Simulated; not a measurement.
# Li3YBi2: a trial structure relaxed, part 2 of 2

Aim: relax Li3YBi2 from this start, structure listed in a database for this formula (P-3m1, No. 164), and see where it ends.

DFT r2SCAN, scalar-relativistic, plane waves, PAW. The steps go on from the part before.

**3. The relaxation**

input.yaml

```yaml
crystal:
  lattice:
    - [4.6380043943, 0.0, 0.0]
    - [-2.3190021971, 4.0166296283, 0.0]
    - [0.0, 0.0, 7.3243246276]
  atoms:
    - { symbol: Li, position: [0.66666667, 0.33333333, 0.35093707] }
    - { symbol: Li, position: [0.33333333, 0.66666667, 0.64906293] }
    - { symbol: Li, position: [0.0, 0.0, 0.5] }
    - { symbol: "Y", position: [0.0, 0.0, 0.0] }
    - { symbol: Bi, position: [0.66666667, 0.33333333, 0.7525866] }
    - { symbol: Bi, position: [0.33333333, 0.66666667, 0.2474134] }
basis:
  ecutwfc: 500
kpoints:
  mp_grid: { grid: [12, 12, 6] }
hamiltonian:
  xc: r2scan
scf:
  occupations: { method: gaussian, width: 0.1 }
output:
  forces: true
  stress: true
  eigenvalues: true
relax:
  adjacent_minimum: "off"
  f_tol: 0.01
  max_steps: 80
  cell: { stress_tol: 0.05 }
```

Command:

```
$ dft run input.yaml --threads 1 --pin off --max-ram 2560MiB --backend cpu --events-out ev --progress --plain --runs-dir out
```

Standard output:

```text
Warning: RAYON_NUM_THREADS=1 ignored (pool sized by the plan → 1); use --threads N
Engine: dft, aarch64-unknown-linux-gnu
Pseudopotentials: kind: paw
Pseudopotential: Li, paw, valence charge 3, recommended cutoff 500 eV (meta_gga), Li.paw
Pseudopotential: Y, paw, valence charge 11, recommended cutoff 500 eV (meta_gga), Y.paw
Pseudopotential: Bi, paw, valence charge 15, recommended cutoff 500 eV (meta_gga), Bi.paw
Functional definition: r2SCAN
  parameter k0 = 0.174
  parameter k1 = 0.065
  parameter a1 = 4.9479
  exchange = r2scan_x(k0 = k0, k1 = k1, a1 = a1)
  correlation = r2scan_c
Crystal: 6 atoms, lattice volume = 136.446 Å³
Basis set: ecut = 500 eV, 3453 PW (Γ), exchange–correlation on 144×144×216 points (64 copies of the dense FFT grid, shifted against one another)
Bands: 31, of which v1, the nominal top of the filled ones, is band 25 counted from 1 (24 counted from 0)
Symmetry: 12 space group operations
Space group: P-3m1 (ITA 164), of the structure as read, at distance tolerance 5.1e-5 Å
k-points: 100 of 864
Non-local potential: Li, projectors of the file, l = 0: 3, l = 1: 2, l = 2: 1
Non-local potential: Y, projectors of the file, l = 0: 3, l = 1: 2, l = 2: 2, l = 3: 1
Non-local potential: Bi, projectors of the file, l = 0: 2, l = 1: 2, l = 2: 2, l = 3: 2
PAW form: soft (Blöchl's): semilocal exchange-correlation on the pseudo side does not see the compensation charge
PAW frozen core: Y, regenerated for the run's functional (the file was generated under x = pbe(κ = 0.804, μ = 0.2195149727645171), c = pbe(β = 0.06672455060314922))
PAW frozen core: Bi, regenerated for the run's functional (the file was generated under x = pbe(κ = 0.804, μ = 0.2195149727645171), c = pbe(β = 0.06672455060314922))
PAW one-centre angular grid: Li, 302 points (default); XC on 327 of its mesh's 2665 points in the sphere
PAW one-centre angular grid: Y, 590 points (default); XC on 160 Gauss nodes
PAW one-centre angular grid: Bi, 590 points (default); XC on 160 Gauss nodes
Initial density: superposition of atomic densities (neutral atoms: chi_scale 0, normalization atom), corrected by the library's trained network
Initial wavefunctions: pseudopotential atomic-orbital guess
Functional: x = r2scan, c = r2scan; τ floored in thin density (d = 2e-4 eV/Å³)
SCF iter   1: F=—  HF=-29302.028970 eV  |F-HF|=—  |Δ(HF+E_count)|=         —  Δρ=4.74e-3  dr2=6.40e-2  dr2_τ=1.19e-2  ethr=1.77e-3  ⟨swp⟩=6.5  Hψ=14797  notcnv=0
preconditioner: auto → Kerker (q_TF=auto, 2.308 Å⁻¹)  [metal: Δε(μ)=0.097 eV  Ē_g=7.077 eV  σ=0.100 eV  W_gap=0.48  n_scr=22 (ndim 8)  ℏωp=12.7 eV  f_vac=0.000  D(μ)=0.14/eV (n_scr^D=0)]
SCF iter   2: F=—  HF=-29302.128017 eV  |F-HF|=—  |Δ(HF+E_count)|=   9.90e-2  Δρ=3.40e-3  dr2=3.70e-2  dr2_τ=2.76e-4  ethr=1.28e-4  ⟨swp⟩=2.0  Hψ=6873  notcnv=0  defer=127
SCF iter   3: F=—  HF=-29302.125361 eV  |F-HF|=—  |Δ(HF+E_count)|=   2.66e-3  Δρ=7.64e-4  dr2=2.78e-3  dr2_τ=2.52e-4  ethr=7.40e-5  ⟨swp⟩=2.4  Hψ=5492  notcnv=0  defer=127
SCF iter   4: F=—  HF=-29302.125597 eV  |F-HF|=—  |Δ(HF+E_count)|=   2.36e-4  Δρ=3.46e-4  dr2=5.62e-4  dr2_τ=1.28e-5  ethr=5.56e-6  ⟨swp⟩=2.0  Hψ=3728  notcnv=0  defer=127
SCF iter   5: F=—  HF=-29302.125645 eV  |F-HF|=—  |Δ(HF+E_count)|=   4.82e-5  Δρ=1.02e-4  dr2=6.53e-5  dr2_τ=7.50e-7  ethr=1.12e-6  ⟨swp⟩=2.0  Hψ=3687  notcnv=0  defer=127
SCF iter   6: F=—  HF=-29302.125651 eV  |F-HF|=—  |Δ(HF+E_count)|=   6.02e-6  Δρ=2.91e-5  dr2=3.61e-6  dr2_τ=3.31e-8  ethr=1.31e-7  ⟨swp⟩=2.0  Hψ=3706  notcnv=0  defer=127
SCF iter   7: F=—  HF=-29302.125651 eV  |F-HF|=—  |Δ(HF+E_count)|=   4.10e-8  Δρ=1.08e-5  dr2=3.47e-7  dr2_τ=1.32e-8  ethr=7.22e-9  ⟨swp⟩=2.0  Hψ=4080  notcnv=0  defer=127
SCF iter   8: F=-29302.125651 eV  HF=-29302.125651 eV  |F-HF|=1.47e-9  |Δ(HF+E_count)|=   4.80e-8  Δρ=2.62e-6  dr2=1.94e-8  dr2_τ=2.68e-10  ethr=2.00e-10  ⟨swp⟩=11.1  Hψ=15060  notcnv=0
SCF 1 converged in 8 iterations: F = -29302.125651 eV  dr2 = 1.94e-8
relax step   1: F+E_penalty+E_count = -29302.12565099 eV  Δ(F+E_penalty+E_count) = +0.000e0 eV  max|allowed force component| = 1.366e-2 eV/Å  Δτ_max = 0.0000 Å  P = -0.099 GPa  Ω = 136.446 Å³  (8 SCF iters, dr2 threshold 1.00e-7 eV, accepted)
Crystal: 6 atoms, lattice volume = 135.945 Å³
Initial density: handed on by an earlier stage of this run
Initial wavefunctions: those handed on with the density
iter 1 solved again at ethr=1.71e-6 eV; its pass at ethr=3.10e-3 eV (dr2=8.54e-4 eV) is discarded
SCF iter   1: F=—  HF=-29302.123345 eV  |F-HF|=—  |Δ(HF+E_count)|=         —  Δρ=4.10e-4  dr2=9.27e-4  dr2_τ=3.16e-3  ethr=1.71e-6  ⟨swp⟩=2.3  Hψ=14775  notcnv=0
preconditioner: auto → Kerker (q_TF=auto, 2.309 Å⁻¹)  [metal: Δε(μ)=0.093 eV  Ē_g=6.984 eV  σ=0.100 eV  W_gap=0.48  n_scr=22 (ndim 8)  ℏωp=12.7 eV  f_vac=0.000  D(μ)=0.15/eV (n_scr^D=0)]
SCF iter   2: F=—  HF=-29302.125786 eV  |F-HF|=—  |Δ(HF+E_count)|=   2.44e-3  Δρ=2.77e-4  dr2=3.79e-4  dr2_τ=3.00e-6  ethr=1.71e-6  ⟨swp⟩=2.0  Hψ=3901  notcnv=0
SCF iter   3: F=—  HF=-29302.125737 eV  |F-HF|=—  |Δ(HF+E_count)|=   4.89e-5  Δρ=1.02e-4  dr2=3.41e-5  dr2_τ=1.45e-6  ethr=7.59e-7  ⟨swp⟩=2.0  Hψ=4455  notcnv=0
SCF iter   4: F=—  HF=-29302.125760 eV  |F-HF|=—  |Δ(HF+E_count)|=   2.30e-5  Δρ=6.60e-5  dr2=1.20e-5  dr2_τ=1.56e-7  ethr=6.81e-8  ⟨swp⟩=1.0  Hψ=3103  notcnv=0
SCF iter   5: F=—  HF=-29302.125759 eV  |F-HF|=—  |Δ(HF+E_count)|=   1.22e-6  Δρ=2.05e-5  dr2=1.18e-6  dr2_τ=1.82e-8  ethr=2.40e-8  ⟨swp⟩=2.1  Hψ=3567  notcnv=0
SCF iter   6: F=-29302.125759 eV  HF=-29302.125759 eV  |F-HF|=7.45e-9  |Δ(HF+E_count)|=   1.23e-7  Δρ=4.19e-6  dr2=2.45e-8  dr2_τ=8.07e-10  ethr=6.88e-11  ⟨swp⟩=4.8  Hψ=15731  notcnv=0
SCF 2 converged in 6 iterations: F = -29302.125759 eV  dr2 = 2.45e-8
relax step   2: F+E_penalty+E_count = -29302.12575871 eV  Δ(F+E_penalty+E_count) = -1.077e-4 eV  max|allowed force component| = 3.069e-2 eV/Å  Δτ_max = 0.0121 Å  P = +0.085 GPa  Ω = 135.945 Å³  energy of the carried Pulay correction = +6.915e-5 eV  (6 SCF iters, dr2 threshold 3.44e-8 eV, accepted)
Crystal: 6 atoms, lattice volume = 136.029 Å³
iter 1 solved again at ethr=5.82e-8 eV; its pass at ethr=3.10e-3 eV (dr2=2.91e-5 eV) is discarded
SCF iter   1: F=—  HF=-29302.123896 eV  |F-HF|=—  |Δ(HF+E_count)|=         —  Δρ=1.45e-4  dr2=3.12e-5  dr2_τ=3.07e-3  ethr=5.82e-8  ⟨swp⟩=3.6  Hψ=15723  notcnv=0
preconditioner: auto → Kerker (q_TF=auto, 2.309 Å⁻¹)  [metal: Δε(μ)=0.096 eV  Ē_g=6.980 eV  σ=0.100 eV  W_gap=0.49  n_scr=22 (ndim 8)  ℏωp=12.7 eV  f_vac=0.000  D(μ)=0.15/eV (n_scr^D=0)]
SCF iter   2: F=—  HF=-29302.125909 eV  |F-HF|=—  |Δ(HF+E_count)|=   2.01e-3  Δρ=1.85e-4  dr2=4.50e-5  dr2_τ=3.65e-7  ethr=5.82e-8  ⟨swp⟩=3.0  Hψ=5979  notcnv=0
SCF iter   3: F=—  HF=-29302.125906 eV  |F-HF|=—  |Δ(HF+E_count)|=   2.87e-6  Δρ=1.01e-4  dr2=1.48e-5  dr2_τ=2.28e-7  ethr=5.82e-8  ⟨swp⟩=2.6  Hψ=4213  notcnv=0
SCF iter   4: F=—  HF=-29302.125905 eV  |F-HF|=—  |Δ(HF+E_count)|=   5.18e-7  Δρ=3.49e-5  dr2=2.85e-6  dr2_τ=1.85e-8  ethr=2.95e-8  ⟨swp⟩=2.3  Hψ=4172  notcnv=0
SCF iter   5: F=—  HF=-29302.125905 eV  |F-HF|=—  |Δ(HF+E_count)|=   2.02e-7  Δρ=2.55e-5  dr2=1.21e-6  dr2_τ=6.80e-9  ethr=5.71e-9  ⟨swp⟩=1.0  Hψ=3100  notcnv=0
SCF iter   6: F=—  HF=-29302.125905 eV  |F-HF|=—  |Δ(HF+E_count)|=   1.70e-7  Δρ=1.58e-5  dr2=3.87e-7  dr2_τ=3.00e-9  ethr=2.42e-9  ⟨swp⟩=1.0  Hψ=3101  notcnv=0
SCF iter   7: F=—  HF=-29302.125905 eV  |F-HF|=—  |Δ(HF+E_count)|=   3.98e-8  Δρ=9.17e-6  dr2=1.26e-7  dr2_τ=1.09e-9  ethr=7.74e-10  ⟨swp⟩=1.0  Hψ=3100  notcnv=0
SCF iter   8: F=-29302.125905 eV  HF=-29302.125905 eV  |F-HF|=7.25e-9  |Δ(HF+E_count)|=   8.96e-9  Δρ=3.18e-6  dr2=1.61e-8  dr2_τ=1.53e-10  ethr=1.18e-10  ⟨swp⟩=4.6  Hψ=9354  notcnv=0
SCF 3 converged in 8 iterations: F = -29302.125905 eV  dr2 = 1.61e-8
relax step   3: F+E_penalty+E_count = -29302.12590493 eV  Δ(F+E_penalty+E_count) = -1.462e-4 eV  max|allowed force component| = 1.368e-2 eV/Å  Δτ_max = 0.0072 Å  P = +0.027 GPa  Ω = 136.029 Å³  energy of the carried Pulay correction = +5.743e-5 eV  (8 SCF iters, dr2 threshold 5.89e-8 eV, accepted)
Crystal: 6 atoms, lattice volume = 136.147 Å³
iter 1 solved again at ethr=9.41e-8 eV; its pass at ethr=3.10e-3 eV (dr2=4.70e-5 eV) is discarded
SCF iter   1: F=—  HF=-29302.125670 eV  |F-HF|=—  |Δ(HF+E_count)|=         —  Δρ=9.50e-5  dr2=4.58e-5  dr2_τ=3.60e-4  ethr=9.41e-8  ⟨swp⟩=3.3  Hψ=15256  notcnv=0
preconditioner: auto → Kerker (q_TF=auto, 2.309 Å⁻¹)  [metal: Δε(μ)=0.093 eV  Ē_g=6.975 eV  σ=0.100 eV  W_gap=0.48  n_scr=22 (ndim 8)  ℏωp=12.7 eV  f_vac=0.000  D(μ)=0.16/eV (n_scr^D=0)]
SCF iter   2: F=—  HF=-29302.125931 eV  |F-HF|=—  |Δ(HF+E_count)|=   2.61e-4  Δρ=8.36e-5  dr2=3.43e-5  dr2_τ=1.67e-7  ethr=9.16e-8  ⟨swp⟩=2.0  Hψ=4455  notcnv=0
SCF iter   3: F=—  HF=-29302.125924 eV  |F-HF|=—  |Δ(HF+E_count)|=   7.20e-6  Δρ=3.98e-5  dr2=3.82e-6  dr2_τ=1.72e-7  ethr=6.86e-8  ⟨swp⟩=2.0  Hψ=3651  notcnv=0
SCF iter   4: F=—  HF=-29302.125941 eV  |F-HF|=—  |Δ(HF+E_count)|=   1.74e-5  Δρ=3.85e-5  dr2=1.41e-6  dr2_τ=3.24e-8  ethr=7.64e-9  ⟨swp⟩=2.0  Hψ=3901  notcnv=0
SCF iter   5: F=—  HF=-29302.125942 eV  |F-HF|=—  |Δ(HF+E_count)|=   6.22e-7  Δρ=5.15e-6  dr2=8.82e-8  dr2_τ=1.31e-9  ethr=2.82e-9  ⟨swp⟩=2.0  Hψ=4901  notcnv=0
SCF iter   6: F=-29302.125942 eV  HF=-29302.125942 eV  |F-HF|=2.22e-9  |Δ(HF+E_count)|=   2.09e-9  Δρ=2.03e-6  dr2=1.02e-8  dr2_τ=6.55e-11  ethr=2.34e-11  ⟨swp⟩=3.4  Hψ=12097  notcnv=0
SCF 4 converged in 6 iterations: F = -29302.125942 eV  dr2 = 1.02e-8
relax step   4: F+E_penalty+E_count = -29302.12594205 eV  Δ(F+E_penalty+E_count) = -3.712e-5 eV  max|allowed force component| = 2.479e-4 eV/Å  Δτ_max = 0.0025 Å  P = +0.001 GPa  Ω = 136.147 Å³  energy of the carried Pulay correction = +4.118e-5 eV  (6 SCF iters, dr2 threshold 1.17e-8 eV, accepted)
Initial wavefunctions: pseudopotential atomic-orbital guess (no wavefunctions were taken with the density)
iter 1 solved again at ethr=1.97e-7 eV; its pass at ethr=3.10e-3 eV (dr2=9.84e-5 eV) is discarded
SCF iter   1: F=—  HF=-29302.125894 eV  |F-HF|=—  |Δ(HF+E_count)|=         —  Δρ=3.73e-6  dr2=1.28e-8  dr2_τ=1.23e-8  ethr=1.97e-7  ⟨swp⟩=3.1  Hψ=22169  notcnv=0
eigensolver tolerance schedule: the retry pair's looser diagonalisation over-reported the residual by 7716.02 of it (diagonalisation noise at 0.96 of the residual, at the tolerance the schedule requests for it); recorded, not acted on — ethr = c·dr2/N_el stays at c = 1.0e-1
preconditioner: auto → Kerker (q_TF=auto, 2.309 Å⁻¹)  [metal: Δε(μ)=0.094 eV  Ē_g=6.976 eV  σ=0.100 eV  W_gap=0.48  n_scr=22 (ndim 8)  ℏωp=12.7 eV  f_vac=0.000  D(μ)=0.15/eV (n_scr^D=0)]
SCF iter   2: F=—  HF=-29302.125896 eV  |F-HF|=—  |Δ(HF+E_count)|=   2.27e-6  Δρ=1.99e-6  dr2=5.91e-9  dr2_τ=4.32e-10  ethr=2.55e-11  ⟨swp⟩=3.0  Hψ=6546  notcnv=0
SCF iter   3: F=—  HF=-29302.125896 eV  |F-HF|=—  |Δ(HF+E_count)|=   2.60e-9  Δρ=5.60e-7  dr2=1.71e-9  dr2_τ=2.81e-11  ethr=1.18e-11  ⟨swp⟩=2.1  Hψ=3866  notcnv=0
SCF iter   4: F=—  HF=-29302.125896 eV  |F-HF|=—  |Δ(HF+E_count)|=  3.06e-10  Δρ=2.56e-7  dr2=1.86e-10  dr2_τ=8.19e-12  ethr=3.42e-12  ⟨swp⟩=2.0  Hψ=3709  notcnv=0
SCF iter   5: F=-29302.125896 eV  HF=-29302.125896 eV  |F-HF|=1.46e-11  |Δ(HF+E_count)|=  2.18e-11  Δρ=7.73e-8  dr2=4.96e-12  dr2_τ=7.96e-13  ethr=1.00e-12  ⟨swp⟩=6.5  Hψ=13459  notcnv=0
SCF 5 converged in 5 iterations: F = -29302.125896 eV  dr2 = 4.96e-12
relax step   5: F+E_penalty+E_count = -29302.12589642 eV  Δ(F+E_penalty+E_count) = +4.563e-5 eV  max|allowed force component| = 2.749e-4 eV/Å  Δτ_max = 0.0000 Å  P = +0.001 GPa  Ω = 136.147 Å³  stress off target by 3.62e-3 GPa  SCF on the basis re-selected at this cell (its energy is not comparable with the rows above)  (5 SCF iters)
basis re-selected at this cell: Δ(F+E_penalty+E_count) = +4.563e-5 eV, ΔP = -0.000 GPa vs the last step (what re-selecting the basis moved, of the pressure what is left beyond the Pulay correction that the steps carried, after the strain that the cell walked since its last selection, with what the two solves' SCF thresholds leave and, on support functions, any second-order correction that the steps lacked; it is no measure of the basis error at this ecutwfc). This SCF's stress stands 3.62e-3 GPa from its target on what of the cell is left free (relax.cell.stress_tol is 5.00e-2 GPa) and its largest allowed force component is 2.75e-4 eV/Å (relax.f_tol is 1.00e-2 eV/Å): within both
SCF converged after 5 iterations
Free energy (F): -29302.125896 eV
Harris-Foulkes:  -29302.125896 eV  (|F-HF|=1.46e-11)
Internal energy: -29302.125124 eV  (E = F + TS)
E sigma→0 (E₀):  -29302.125510 eV
Entropy (-TS):   -0.000772 eV (-0.129 meV/atom)
Fermi energy:    8.701348 eV
--- Per-component energies (eV) ---
  E_band       = -635.129210
  E_kinetic    = 977.235164
  E_local      = -4216.502259  (includes V_loc(G=0)·N_el)
  E_nonlocal   = 1066.280420
  E_hartree    = 1386.015301
  E_xc         = -480.291871
  E_vxc        = -578.714624  (∫ρ·V_xc dr)
  E_paw        = -24286.992665  (= ΣΔE_a)
  E_vpaw       = -691.778934  (= ΣTr[D̂ρ^β])
  E_aug_tail   = -0.000853  (compensation charges beyond the density's cutoff)
  E_vtau       = 36.321307  (kinetic-family band-sum trace: ∫τ·v_τ [+ j·A + Jᵃ·Aᵃ] dr)
  E_ewald      = -3749.465502
  E_core_change = 1.597141  (= ΣΔE_core)
  E_smearing   = -0.000772  (= −TS)
  E_closure    = -0.000000  (closes the sum)
  Σ components = -29302.125896   (vs F -29302.125896, Δ=0.00e0)
--- Forces (eV/Å), atoms counted from 1 ---
  atom   1  Li    -0.00000000    -0.00000000     0.00027491
  atom   2  Li     0.00000000     0.00000000    -0.00027491
  atom   3  Li     0.00000000    -0.00000000     0.00000000
  atom   4  Y      0.00000000    -0.00000000     0.00000000
  atom   5  Bi     0.00000000     0.00000000    -0.00001460
  atom   6  Bi    -0.00000000    -0.00000000     0.00001460
  max |Σ_I F_I| component: 9.25e-18 eV/Å
--- Stress (GPa, compression-positive) ---
       -0.000325       0.000000      -0.000000
        0.000000      -0.000325      -0.000000
       -0.000000      -0.000000       0.003616
  P = ⅓ Tr σ = 0.0010 GPa (0.010 kbar)
--- Band table (eV; the first three rows and the last of 100) ---
  k-point 0: bands = ["-40.3539", "-39.6347", "-39.6323", "-36.8112", "-16.1253", "-16.1188", "-16.1188", "-14.3928", "-14.3928", "-14.3611", "-14.3611", "-14.3577", "-14.3544", "-14.3544", "-14.3491", "-14.3423", "-14.3423", "-3.2445", "-2.3678", "4.0087", "6.6195", "6.6195", "8.3429", "8.3429", "8.7345", "9.6769", "9.8033", "9.8033", "10.5633", "10.9477", "11.1968"]
  k-point 1: bands = ["-40.3539", "-39.6347", "-39.6323", "-36.8112", "-16.1253", "-16.1188", "-16.1188", "-14.3918", "-14.3918", "-14.3615", "-14.3615", "-14.3572", "-14.3542", "-14.3542", "-14.3496", "-14.3431", "-14.3431", "-3.1991", "-2.4381", "4.2166", "6.6605", "6.6605", "7.9611", "8.2264", "8.2264", "9.7084", "9.7706", "9.7706", "10.9304", "11.2850", "11.2850"]
  k-point 2: bands = ["-40.3539", "-39.6347", "-39.6323", "-36.8112", "-16.1253", "-16.1188", "-16.1188", "-14.3895", "-14.3895", "-14.3621", "-14.3621", "-14.3558", "-14.3543", "-14.3543", "-14.3510", "-14.3445", "-14.3445", "-3.0733", "-2.6124", "4.8035", "6.7567", "6.7567", "6.7829", "8.0013", "8.0013", "9.6560", "9.6779", "9.6779", "11.0575", "11.6982", "11.6982"]
  k-point 99: bands = ["-40.3537", "-39.6335", "-39.6335", "-36.8097", "-16.1343", "-16.1343", "-16.1323", "-14.3837", "-14.3745", "-14.3745", "-14.3585", "-14.3521", "-14.3521", "-14.3511", "-14.3487", "-14.3416", "-14.3416", "-2.3786", "-2.3786", "4.9041", "4.9041", "4.9299", "5.0978", "6.9049", "6.9049", "10.1460", "10.1460", "10.1553", "12.1640", "12.1640", "12.3947"]
--- Relaxed structure (4 steps of the walk, 4 accepted, 1 SCFs on fresh bases) ---
  F+E_penalty+E_count = -29302.12589642 eV   max|allowed force component| = 2.749e-4 eV/Å   (the final SCF, on the basis selected at the relaxed cell)
  cell:  # Å, volume = 136.1472 Å³
    - [4.632963479738164, -2.8836090071692948e-11, -3.789625478792219e-19]
    - [-2.316481739844109, 4.012264068273219, 1.89481273939612e-19]
    - [-5.984566823159046e-19, 3.725338296536752e-30, 7.324199599029756]
  atoms:
    - { symbol: Li, position: [0.6666666666666667, 0.3333333333333333, 0.3521474507251851] }
    - { symbol: Li, position: [0.33333333333333337, 0.6666666666666666, 0.6478525492748152] }
    - { symbol: Li, position: [3.611118645726067e-35, 3.6794125393970745e-35, 0.5000000000000001] }
    - { symbol: Y, position: [1.3171868566635632e-36, 7.824994993225247e-36, -9.868506450409947e-21] }
    - { symbol: Bi, position: [0.6666666666666667, 0.3333333333333333, 0.7528745081594971] }
    - { symbol: Bi, position: [0.33333333333333337, 0.6666666666666666, 0.2471254918405032] }
```

Wall time 4.7 min (1 thread of Arm Neoverse V1, shared host); peak memory 0.96 GiB.

Relaxation path:

| step | E - E(step 1) (eV/cell) | largest force component (eV/Å) | pressure (GPa) | volume (Å³) |
| --- | --- | --- | --- | --- |
| 1 | 0.0000 | 0.0137 | -0.10 | 136.45 |
| 2 | -0.0001 | 0.0307 | 0.09 | 135.94 |
| 3 | -0.0003 | 0.0137 | 0.03 | 136.03 |
| 4 | -0.0003 | 0.0002 | 0.00 | 136.15 |
| 5 | -0.0002 | 0.0003 | 0.00 | 136.15 |

Step 1 is the start. Step 5 repeats the geometry before it on a plane-wave basis chosen anew for that cell, so its energy need not be comparable with the rows above.

|  | before | after | change |
| --- | --- | --- | --- |
| a (Å) | 4.638 | 4.633 | -0.1 % |
| b (Å) | 4.638 | 4.633 | -0.1 % |
| c (Å) | 7.324 | 7.324 | 0.0 % |
| volume (Å³/atom) | 22.74 | 22.69 | -0.2 % |
| shortest distance (Å) | 2.783 | 2.783 | 0.0 % |
| space group (0.01 Å) | P-3m1 | P-3m1 | same |

The run keeps the 12 symmetry operations of the start, so it could not have lowered the symmetry.

**4. Variant: dispersion d3bj**

input.yaml

```yaml
crystal:
  lattice:
    - [4.6329634797, 0.0, 0.0]
    - [-2.3164817398, 4.0122640683, 0.0]
    - [0.0, 0.0, 7.324199599]
  atoms:
    - { symbol: Li, position: [0.6666666667, 0.3333333333, 0.3521474507] }
    - { symbol: Li, position: [0.3333333333, 0.6666666667, 0.6478525493] }
    - { symbol: Li, position: [0.0, 0.0, 0.5] }
    - { symbol: "Y", position: [0.0, 0.0, 0.0] }
    - { symbol: Bi, position: [0.6666666667, 0.3333333333, 0.7528745082] }
    - { symbol: Bi, position: [0.3333333333, 0.6666666667, 0.2471254918] }
basis:
  ecutwfc: 500
kpoints:
  mp_grid: { grid: [12, 12, 6] }
hamiltonian:
  xc: r2scan
  dispersion: d3bj
scf:
  occupations: { method: gaussian, width: 0.1 }
output:
  forces: true
  eigenvalues: true
  stress: true
```

Command:

```
$ dft run input.yaml --threads 1 --pin off --max-ram 2560MiB --backend cpu --events-out ev --progress --plain --runs-dir out
```

Standard output, shortened:

```text
Warning: the engine holds no damping parameters fitted to this dispersion correction and functional, so the run takes those fitted to r2scan beside the three-body term, which d3bj leaves out (hamiltonian.dispersion, under Limitations)
Warning: RAYON_NUM_THREADS=1 ignored (pool sized by the plan → 1); use --threads N
[...]
[... 5 set-up lines as earlier in the session ...]
[...]
Crystal: 6 atoms, lattice volume = 136.147 Å³
Basis set: ecut = 500 eV, 3453 PW (Γ), exchange–correlation on 144×144×216 points (64 copies of the dense FFT grid, shifted against one another)
Bands: 31, of which v1, the nominal top of the filled ones, is band 25 counted from 1 (24 counted from 0)
[... 1 set-up line as earlier in the session ...]
[...]
SCF iter   1: F=—  HF=-29303.000320 eV  |F-HF|=—  |Δ(HF+E_count)|=         —  Δρ=4.75e-3  dr2=6.38e-2  dr2_τ=1.20e-2  ethr=1.77e-3  ⟨swp⟩=6.4  Hψ=14787  notcnv=0
[...]
SCF iter   8: F=-29303.096983 eV  HF=-29303.096983 eV  |F-HF|=1.69e-9  |Δ(HF+E_count)|=   4.78e-8  Δρ=2.64e-6  dr2=1.95e-8  dr2_τ=2.74e-10  ethr=2.00e-10  ⟨swp⟩=11.1  Hψ=15019  notcnv=0
[...]
SCF converged after 8 iterations
Free energy (F): -29303.096983 eV
[...]
E sigma→0 (E₀):  -29303.096596 eV
Entropy (-TS):   -0.000772 eV (-0.129 meV/atom)
Fermi energy:    8.701367 eV
[...]
--- Forces (eV/Å), atoms counted from 1 ---
  atom   1  Li     0.00000000    -0.00000000     0.00132178
  atom   2  Li    -0.00000000     0.00000000    -0.00132178
  atom   3  Li    -0.00000000    -0.00000000     0.00000000
  atom   4  Y     -0.00000000    -0.00000000    -0.00000000
  atom   5  Bi    -0.00000000     0.00000000    -0.00118077
  atom   6  Bi     0.00000000    -0.00000000     0.00118077
[...]
--- Stress (GPa, compression-positive) ---
       -1.169650       0.000000      -0.000000
        0.000000      -1.169650       0.000000
       -0.000000       0.000000      -1.159023
  P = ⅓ Tr σ = -1.1661 GPa (-11.661 kbar)
--- Band table (eV; the first three rows and the last of 100) ---
[...]
```

It took 58 s on 1 thread of Arm Neoverse V1, shared host; peak memory 0.91 GiB.

| run | ending | energy change | pressure (GPa) | gap (eV) | force (eV/Å) | cycles | time |
| --- | --- | --- | --- | --- | --- | --- | --- |
| step 3 | converged | 0 | 0.0 | 0.00 | 0.00 | - | 4.7 min |
| variant | converged | -161.8 meV/atom (offset of the dispersion model) | -1.2 | 0.00 | 0.00 | 8 | 58 s |

Changing the dispersion term moves the energy by -161.8 meV/atom, and the pressure goes from 0.0 to -1.2 GPa. The dispersion term adds attraction between atoms and pulls the pressure down.

**5. Results**

The summary covers parts 1 to 2. Changes of volume or cell count from the first structure of part 1.

| quantity | value |
| --- | --- |
| cell | a = 4.633 Å, b = 4.633 Å, c = 7.324 Å, α = 90.00°, β = 90.00°, γ = 120.00° |
| space group | P-3m1 (No. 164) |
| volume | 22.69 Å³/atom |
| gap on the mesh | none (metal) |

The space group stayed P-3m1, and from the first guess the volume went from 22.74 to 22.69 Å³/atom. The runs treat Bi without spin-orbit coupling.
